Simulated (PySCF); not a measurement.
# IrO2: changing the method

What do other methods print for IrO2?

The runs use PySCF 2.14.0; method and basis as typed in the scripts.

3 further runs of the same task are left out: 3 that didn't finish.

### 1 The system as given

IrO2: 3 atoms, charge 0, spin multiplicity 2.

Bond lengths: Ir1–O2 1.684 Å, Ir1–O3 1.684 Å. Angles: O2–Ir1–O3 167.0°.

### 2 The run that the others are compared with

input.py reads:

```python
from pyscf import gto, dft

mol = gto.M(
    atom='Ir 0 0 -0.0271; O 1.6735 0 0.1635; O -1.6735 0 0.1635',
    basis='lanl2dz',
    ecp={'Ir': 'lanl2dz'},
    charge=0,
    spin=1,
    verbose=4,
)
mf = dft.UKS(mol, xc='pbe')
mf.kernel()
g = mf.nuc_grad_method()
g.grid_response = True
g.kernel()
mf.dip_moment()
print('orbital energies (hartree):', [e[max(0, n-3):n+3].round(4) for e, n in zip(mf.mo_energy, mol.nelec)])
```

Started as:

```console
OMP_NUM_THREADS=1 python input.py
```

The log of the run:

```text
PySCF version 2.14.0

[INPUT] verbose = 4
[INPUT] num. atoms = 3
[INPUT] num. electrons = 33
[INPUT] charge = 0
[INPUT] spin (= nelec alpha-beta = 2S) = 1
[INPUT] symmetry False subgroup None
[INPUT] Mole.unit = angstrom
[INPUT] Symbol           X                Y                Z      unit          X                Y                Z       unit  Magmom
[INPUT]  1 Ir     0.000000000000   0.000000000000  -0.027100000000 AA    0.000000000000   0.000000000000  -0.051211577976 Bohr   0.0
[INPUT]  2 O      1.673500000000   0.000000000000   0.163500000000 AA    3.162456669460   0.000000000000   0.308970221366 Bohr   0.0
[INPUT]  3 O     -1.673500000000   0.000000000000   0.163500000000 AA   -3.162456669460   0.000000000000   0.308970221366 Bohr   0.0

nuclear repulsion = 95.5753295879329
number of shells = 17
number of NR pGTOs = 88
number of NR cGTOs = 40
basis = lanl2dz
ecp = {'Ir': 'lanl2dz'}

******** <class 'pyscf.dft.uks.UKS'> ********
method = UKS
initial guess = minao
damping factor = 0
level_shift factor = 0
DIIS = <class 'pyscf.scf.diis.CDIIS'>
diis_start_cycle = 1
diis_space = 8
diis_damp = 0
SCF conv_tol = 1e-09
SCF conv_tol_grad = None
SCF max_cycles = 50
direct_scf = True
direct_scf_tol = 1e-13
number electrons alpha = 17  beta = 16
XC library pyscf.dft.libxc version 7.0.0
    S. Lehtola, C. Steigemann, M. J.T. Oliveira, and M. A.L. Marques.,  SoftwareX 7, 1–5 (2018)
XC functionals = pbe
    J. P. Perdew, K. Burke, and M. Ernzerhof.,  Phys. Rev. Lett. 77, 3865 (1996)
    J. P. Perdew, K. Burke, and M. Ernzerhof.,  Phys. Rev. Lett. 78, 1396 (1997)
    J. P. Perdew, K. Burke, and M. Ernzerhof.,  Phys. Rev. Lett. 77, 3865 (1996)
    J. P. Perdew, K. Burke, and M. Ernzerhof.,  Phys. Rev. Lett. 78, 1396 (1997)
radial grids:
    Treutler-Ahlrichs [JCP 102, 346 (1995); DOI:10.1063/1.469408] (M4) radial grids

becke partition: Becke, JCP 88, 2547 (1988); DOI:10.1063/1.454033
pruning grids: <function nwchem_prune>
grids dens level: 3
symmetrized grids: False
atomic radii adjust function: <function treutler_atomic_radii_adjust>
small_rho_cutoff = 0
Set gradient conv threshold to 3.16228e-05
tot grids = 52472
init E= -253.814384634216

[... the frontier-level lines of each cycle are left out ...]

cycle= 1 E= -246.482889315591  delta_E= 7.33  |g|= 2.57  |ddm|= 5.01

cycle= 2 E= -239.044111765914  delta_E= 7.44  |g|= 3.61  |ddm|= 7.34
cycle= 3 E= -253.840910610737  delta_E= -14.8  |g|= 1.17  |ddm|= 5.14
cycle= 4 E= -254.89431843867  delta_E= -1.05  |g|= 0.295  |ddm|= 2.02
cycle= 5 E= -254.935509031981  delta_E= -0.0412  |g|= 0.114  |ddm|= 0.234
cycle= 6 E= -254.935819159408  delta_E= -0.00031  |g|= 0.117  |ddm|= 0.0653
cycle= 7 E= -254.935846681255  delta_E= -2.75e-05  |g|= 0.116  |ddm|= 0.00125
cycle= 8 E= -254.938478143916  delta_E= -0.00263  |g|= 0.0916  |ddm|= 0.0452
cycle= 9 E= -254.940335312253  delta_E= -0.00186  |g|= 0.0669  |ddm|= 0.0376
cycle= 10 E= -254.942664143048  delta_E= -0.00233  |g|= 0.00874  |ddm|= 0.075
cycle= 11 E= -254.94278217524  delta_E= -0.000118  |g|= 0.00339  |ddm|= 0.0584
cycle= 12 E= -254.942800017795  delta_E= -1.78e-05  |g|= 0.000523  |ddm|= 0.0161
cycle= 13 E= -254.942799604549  delta_E= 4.13e-07  |g|= 0.00121  |ddm|= 0.00131
cycle= 14 E= -254.94280020562  delta_E= -6.01e-07  |g|= 8.83e-05  |ddm|= 0.000813
cycle= 15 E= -254.942800210138  delta_E= -4.52e-09  |g|= 9.44e-06  |ddm|= 0.000158
cycle= 16 E= -254.942800210192  delta_E= -5.39e-11  |g|= 1.29e-06  |ddm|= 1.18e-05
Extra cycle  E= -254.942800210182  delta_E= 9.49e-12  |g|= 4.9e-06  |ddm|= 5.5e-06
converged SCF energy = -254.942800210182  <S^2> = 0.75141529  2S+1 = 2.0014148

******** <class 'pyscf.grad.uks.Gradients'> for <class 'pyscf.dft.uks.UKS'> ********
unit = Eh/Bohr
grid_response = True
--------------- UKS gradients ---------------
         x                y                z
0 Ir     0.0000001077    -0.0000000000     0.0183368636
1 O    -0.0662712917     0.0000000000    -0.0091684382
2 O     0.0662711840     0.0000000000    -0.0091684255
----------------------------------------------
Dipole moment(X, Y, Z, Debye): -0.00001, -0.00000, -0.45992
orbital energies (hartree): [array([-0.2954, -0.2952, -0.2804, -0.1837, -0.1812, -0.0311]), array([-0.3156, -0.2777, -0.2777, -0.253 , -0.1801, -0.1767])]
```

Wall time 8.7 s (1 thread of Arm Neoverse N1, shared host); peak memory 0.26 GiB.

Base result: E(SCF) = -254.942800 Eh, ⟨S²⟩ = 0.751, μ = 0.46 D.

No search for the lowest state was made; open d or f shells can end in a higher solution.

### 3 B3lyp

Edit 1 changes functional: pbe → b3lyp.

input.py, as its differences from that of step 2:

```diff
@@ -10,3 +10,3 @@
 )
-mf = dft.UKS(mol, xc='pbe')
+mf = dft.UKS(mol, xc='b3lyp')
 mf.kernel()
```

Started as:

```console
OMP_NUM_THREADS=1 python input.py
```

The log of the run:

```text
PySCF version 2.14.0

[INPUT] verbose = 4
[INPUT] num. atoms = 3
[INPUT] num. electrons = 33
[INPUT] charge = 0
[INPUT] spin (= nelec alpha-beta = 2S) = 1
[INPUT] symmetry False subgroup None
[INPUT] Mole.unit = angstrom
[INPUT] Symbol           X                Y                Z      unit          X                Y                Z       unit  Magmom
[INPUT]  1 Ir     0.000000000000   0.000000000000  -0.027100000000 AA    0.000000000000   0.000000000000  -0.051211577976 Bohr   0.0
[INPUT]  2 O      1.673500000000   0.000000000000   0.163500000000 AA    3.162456669460   0.000000000000   0.308970221366 Bohr   0.0
[INPUT]  3 O     -1.673500000000   0.000000000000   0.163500000000 AA   -3.162456669460   0.000000000000   0.308970221366 Bohr   0.0

nuclear repulsion = 95.5753295879329
number of shells = 17
number of NR pGTOs = 88
number of NR cGTOs = 40
basis = lanl2dz
ecp = {'Ir': 'lanl2dz'}

******** <class 'pyscf.dft.uks.UKS'> ********
method = UKS
initial guess = minao
damping factor = 0
level_shift factor = 0
DIIS = <class 'pyscf.scf.diis.CDIIS'>
diis_start_cycle = 1
diis_space = 8
diis_damp = 0
SCF conv_tol = 1e-09
SCF conv_tol_grad = None
SCF max_cycles = 50
direct_scf = True
direct_scf_tol = 1e-13
number electrons alpha = 17  beta = 16
XC library pyscf.dft.libxc version 7.0.0
    S. Lehtola, C. Steigemann, M. J.T. Oliveira, and M. A.L. Marques.,  SoftwareX 7, 1–5 (2018)
XC functionals = b3lyp
    P. J. Stephens, F. J. Devlin, C. F. Chabalowski, and M. J. Frisch.,  J. Phys. Chem. 98, 11623 (1994)
radial grids:
    Treutler-Ahlrichs [JCP 102, 346 (1995); DOI:10.1063/1.469408] (M4) radial grids

becke partition: Becke, JCP 88, 2547 (1988); DOI:10.1063/1.454033
pruning grids: <function nwchem_prune>
grids dens level: 3
symmetrized grids: False
atomic radii adjust function: <function treutler_atomic_radii_adjust>
small_rho_cutoff = 0
Set gradient conv threshold to 3.16228e-05
tot grids = 52472
init E= -253.854089877505
[... the frontier-level lines of each cycle are left out ...]

cycle= 1 E= -246.286163159185  delta_E= 7.57  |g|= 2.53  |ddm|= 4.66

cycle= 2 E= -240.66735393505  delta_E= 5.62  |g|= 3.63  |ddm|= 6.84
cycle= 3 E= -253.656026415506  delta_E=  -13  |g|= 1.36  |ddm|= 4.58
cycle= 4 E= -255.00147020521  delta_E= -1.35  |g|= 0.314  |ddm|= 1.39
cycle= 5 E= -255.009581223533  delta_E= -0.00811  |g|= 0.288  |ddm|= 0.158
cycle= 6 E= -255.028208694891  delta_E= -0.0186  |g|= 0.227  |ddm|= 0.0987
cycle= 7 E= -255.037563813014  delta_E= -0.00936  |g|= 0.183  |ddm|= 0.0914
cycle= 8 E= -255.048516101027  delta_E= -0.011  |g|= 0.0977  |ddm|= 0.122
cycle= 9 E= -255.053692743665  delta_E= -0.00518  |g|= 0.0207  |ddm|= 0.0737
cycle= 10 E= -255.054539375268  delta_E= -0.000847  |g|= 0.00377  |ddm|= 0.0745
cycle= 11 E= -255.054631636013  delta_E= -9.23e-05  |g|= 0.00109  |ddm|= 0.0355
cycle= 12 E= -255.054635015671  delta_E= -3.38e-06  |g|= 0.000581  |ddm|= 0.00607
cycle= 13 E= -255.054635118259  delta_E= -1.03e-07  |g|= 0.000908  |ddm|= 0.00139
cycle= 14 E= -255.054635647394  delta_E= -5.29e-07  |g|= 0.000136  |ddm|= 0.00128
cycle= 15 E= -255.054635805122  delta_E= -1.58e-07  |g|= 3.17e-05  |ddm|= 0.00173
cycle= 16 E= -255.054635816433  delta_E= -1.13e-08  |g|= 7.58e-06  |ddm|= 0.000493
cycle= 17 E= -255.05463581695  delta_E= -5.17e-10  |g|= 1.64e-06  |ddm|= 0.000112
Extra cycle  E= -255.054635816958  delta_E= -8.24e-12  |g|= 1.17e-06  |ddm|= 5.77e-06
converged SCF energy = -255.054635816958  <S^2> = 0.75155634  2S+1 = 2.0015557

******** <class 'pyscf.grad.uks.Gradients'> for <class 'pyscf.dft.uks.UKS'> ********
unit = Eh/Bohr
grid_response = True
--------------- UKS gradients ---------------
         x                y                z
0 Ir    -0.0000000344    -0.0000000000     0.0143443785
1 O    -0.0545178488     0.0000000000    -0.0071721870
2 O     0.0545178831     0.0000000000    -0.0071721915
----------------------------------------------
Dipole moment(X, Y, Z, Debye):  0.00000,  0.00000, -0.54913
orbital energies (hartree): [array([-0.3515, -0.3512, -0.3214, -0.1624, -0.1594, -0.0174]), array([-0.3648, -0.3353, -0.3352, -0.2339, -0.1587, -0.155 ])]
```

It took 9.4 s on 1 thread of Arm Neoverse N1, shared host; peak memory 0.26 GiB.

Outcome: E(SCF) = -255.054636 Eh, ⟨S²⟩ = 0.752, μ = 0.55 D.

### 4 ROKS

Edit 2 changes SCF type: UKS → ROKS.

input.py reads:

```python
from pyscf import gto, dft

mol = gto.M(
    atom='Ir 0 0 -0.0271; O 1.6735 0 0.1635; O -1.6735 0 0.1635',
    basis='lanl2dz',
    ecp={'Ir': 'lanl2dz'},
    charge=0,
    spin=1,
    verbose=4,
)
mf = dft.ROKS(mol, xc='pbe')
mf.kernel()
g = mf.nuc_grad_method()
g.grid_response = True
g.kernel()
mf.dip_moment()
print('orbital energies (hartree):', mf.mo_energy[..., max(0, mol.nelec[1]-3):mol.nelec[0]+3].round(4))
```

Started as:

```console
OMP_NUM_THREADS=1 python input.py
```

The log of the run:

```text
PySCF version 2.14.0

[INPUT] verbose = 4
[INPUT] num. atoms = 3
[INPUT] num. electrons = 33
[INPUT] charge = 0
[INPUT] spin (= nelec alpha-beta = 2S) = 1
[INPUT] symmetry False subgroup None
[INPUT] Mole.unit = angstrom
[INPUT] Symbol           X                Y                Z      unit          X                Y                Z       unit  Magmom
[INPUT]  1 Ir     0.000000000000   0.000000000000  -0.027100000000 AA    0.000000000000   0.000000000000  -0.051211577976 Bohr   0.0
[INPUT]  2 O      1.673500000000   0.000000000000   0.163500000000 AA    3.162456669460   0.000000000000   0.308970221366 Bohr   0.0
[INPUT]  3 O     -1.673500000000   0.000000000000   0.163500000000 AA   -3.162456669460   0.000000000000   0.308970221366 Bohr   0.0

nuclear repulsion = 95.5753295879329
number of shells = 17
number of NR pGTOs = 88
number of NR cGTOs = 40
basis = lanl2dz
ecp = {'Ir': 'lanl2dz'}

******** <class 'pyscf.dft.roks.ROKS'> ********
method = ROKS
initial guess = minao
damping factor = 0
level_shift factor = 0
DIIS = <class 'pyscf.scf.diis.CDIIS'>
diis_start_cycle = 1
diis_space = 8
diis_damp = 0
SCF conv_tol = 1e-09
SCF conv_tol_grad = None
SCF max_cycles = 50
direct_scf = True
direct_scf_tol = 1e-13
num. doubly occ = 16  num. singly occ = 1
XC library pyscf.dft.libxc version 7.0.0
    S. Lehtola, C. Steigemann, M. J.T. Oliveira, and M. A.L. Marques.,  SoftwareX 7, 1–5 (2018)
XC functionals = pbe
    J. P. Perdew, K. Burke, and M. Ernzerhof.,  Phys. Rev. Lett. 77, 3865 (1996)
    J. P. Perdew, K. Burke, and M. Ernzerhof.,  Phys. Rev. Lett. 78, 1396 (1997)
    J. P. Perdew, K. Burke, and M. Ernzerhof.,  Phys. Rev. Lett. 77, 3865 (1996)
    J. P. Perdew, K. Burke, and M. Ernzerhof.,  Phys. Rev. Lett. 78, 1396 (1997)
radial grids:
    Treutler-Ahlrichs [JCP 102, 346 (1995); DOI:10.1063/1.469408] (M4) radial grids

becke partition: Becke, JCP 88, 2547 (1988); DOI:10.1063/1.454033
pruning grids: <function nwchem_prune>
grids dens level: 3
symmetrized grids: False
atomic radii adjust function: <function treutler_atomic_radii_adjust>
small_rho_cutoff = 0
Set gradient conv threshold to 3.16228e-05
tot grids = 52472
init E= -253.814384634216

WARN: HOMO 0.0349879388351364 >= LUMO 0.0354454905904769

cycle= 1 E= -246.482889315591  delta_E= 7.33  |g|= 3.62  |ddm|= 5.01
  HOMO = -0.518456474295909  LUMO = -0.506520043171844  gap/eV = 0.32481
cycle= 2 E= -239.044959495178  delta_E= 7.44  |g|= 4.95  |ddm|= 7.34
  HOMO = -0.820025011935495  LUMO = -0.814120526498366  gap/eV = 0.16067
cycle= 3 E= -253.987802496913  delta_E= -14.9  |g|= 1.55  |ddm|= 5.24

WARN: HOMO 0.00170378980583585 >= LUMO -0.269072472719298

cycle= 4 E= -254.011675163694  delta_E= -0.0239  |g|= 1.27  |ddm|= 2.81
  HOMO = -0.273023804484012  LUMO = -0.179262331641353  gap/eV = 2.55138
cycle= 5 E= -254.899258393893  delta_E= -0.888  |g|= 0.421  |ddm|= 1.93
  HOMO = -0.195193904506241  LUMO = -0.113100397960016  gap/eV = 2.23388
cycle= 6 E= -254.766586296345  delta_E= 0.133  |g|= 0.73  |ddm|= 1.11
  HOMO = -0.195775732166478  LUMO = -0.114302683772072  gap/eV = 2.21699
cycle= 7 E= -254.771320830999  delta_E= -0.00473  |g|= 0.718  |ddm|= 0.0248
  HOMO = -0.23982191397231  LUMO = -0.161334408487276  gap/eV = 2.13575
cycle= 8 E= -254.914696774728  delta_E= -0.143  |g|= 0.249  |ddm|= 1.08
  HOMO = -0.263832751966492  LUMO = -0.180140322732061  gap/eV = 2.27739
cycle= 9 E= -254.935742761393  delta_E= -0.021  |g|= 0.0745  |ddm|= 0.901
  HOMO = -0.272107012992801  LUMO = -0.180235441866662  gap/eV = 2.49995
cycle= 10 E= -254.941632252609  delta_E= -0.00589  |g|= 0.0354  |ddm|= 0.538
  HOMO = -0.268849347448773  LUMO = -0.182737595005181  gap/eV = 2.34322
cycle= 11 E= -254.94247030611  delta_E= -0.000838  |g|= 0.0153  |ddm|= 0.12
  HOMO = -0.266613377772567  LUMO = -0.182131367055885  gap/eV = 2.29887
cycle= 12 E= -254.942535706746  delta_E= -6.54e-05  |g|= 0.00268  |ddm|= 0.0357
  HOMO = -0.266823238038518  LUMO = -0.18191996815514  gap/eV = 2.31034
cycle= 13 E= -254.942540086178  delta_E= -4.38e-06  |g|= 0.00139  |ddm|= 0.00314
  HOMO = -0.266839455058159  LUMO = -0.181840375574576  gap/eV = 2.31294
cycle= 14 E= -254.942543602177  delta_E= -3.52e-06  |g|= 0.000478  |ddm|= 0.00661
  HOMO = -0.266881980811823  LUMO = -0.181837817377081  gap/eV = 2.31417
cycle= 15 E= -254.942544085083  delta_E= -4.83e-07  |g|= 0.000236  |ddm|= 0.00472
  HOMO = -0.266879493752869  LUMO = -0.181836082421698  gap/eV = 2.31415
cycle= 16 E= -254.942544094163  delta_E= -9.08e-09  |g|= 0.000184  |ddm|= 0.00017
  HOMO = -0.26686932520018  LUMO = -0.181840596070512  gap/eV = 2.31375
cycle= 17 E= -254.942544115261  delta_E= -2.11e-08  |g|= 2.91e-05  |ddm|= 0.000463
  HOMO = -0.266867370853587  LUMO = -0.181841856249292  gap/eV = 2.31366
cycle= 18 E= -254.94254411659  delta_E= -1.33e-09  |g|= 2.24e-06  |ddm|= 0.00017
  HOMO = -0.26686727614421  LUMO = -0.18184202842848  gap/eV = 2.31365
cycle= 19 E= -254.942544116598  delta_E= -7.96e-12  |g|= 6.59e-08  |ddm|= 1.28e-05
  HOMO = -0.266867267311017  LUMO = -0.181842029273917  gap/eV = 2.31365
Extra cycle  E= -254.942544116598  delta_E= 1.14e-13  |g|= 1.17e-07  |ddm|= 7.19e-07
converged SCF energy = -254.942544116598

******** <class 'pyscf.grad.roks.Gradients'> for <class 'pyscf.dft.roks.ROKS'> ********
unit = Eh/Bohr
grid_response = True
--------------- ROKS gradients ---------------
         x                y                z
0 Ir     0.0000000015    -0.0000000000     0.0184525218
1 O    -0.0662566018     0.0000000000    -0.0092262611
2 O     0.0662566004     0.0000000000    -0.0092262608
----------------------------------------------
Dipole moment(X, Y, Z, Debye):  0.00000,  0.00000, -0.46471
orbital energies (hartree): [-0.3183 -0.2864 -0.2864 -0.2669 -0.1818 -0.1789 -0.0217]
```

It took 9.8 s on 1 thread of Arm Neoverse N1, shared host.

Result: E(SCF) = -254.942544 Eh (+0.0070 eV from the base), μ = 0.46 D.

(Continued in part 2 of 2.)
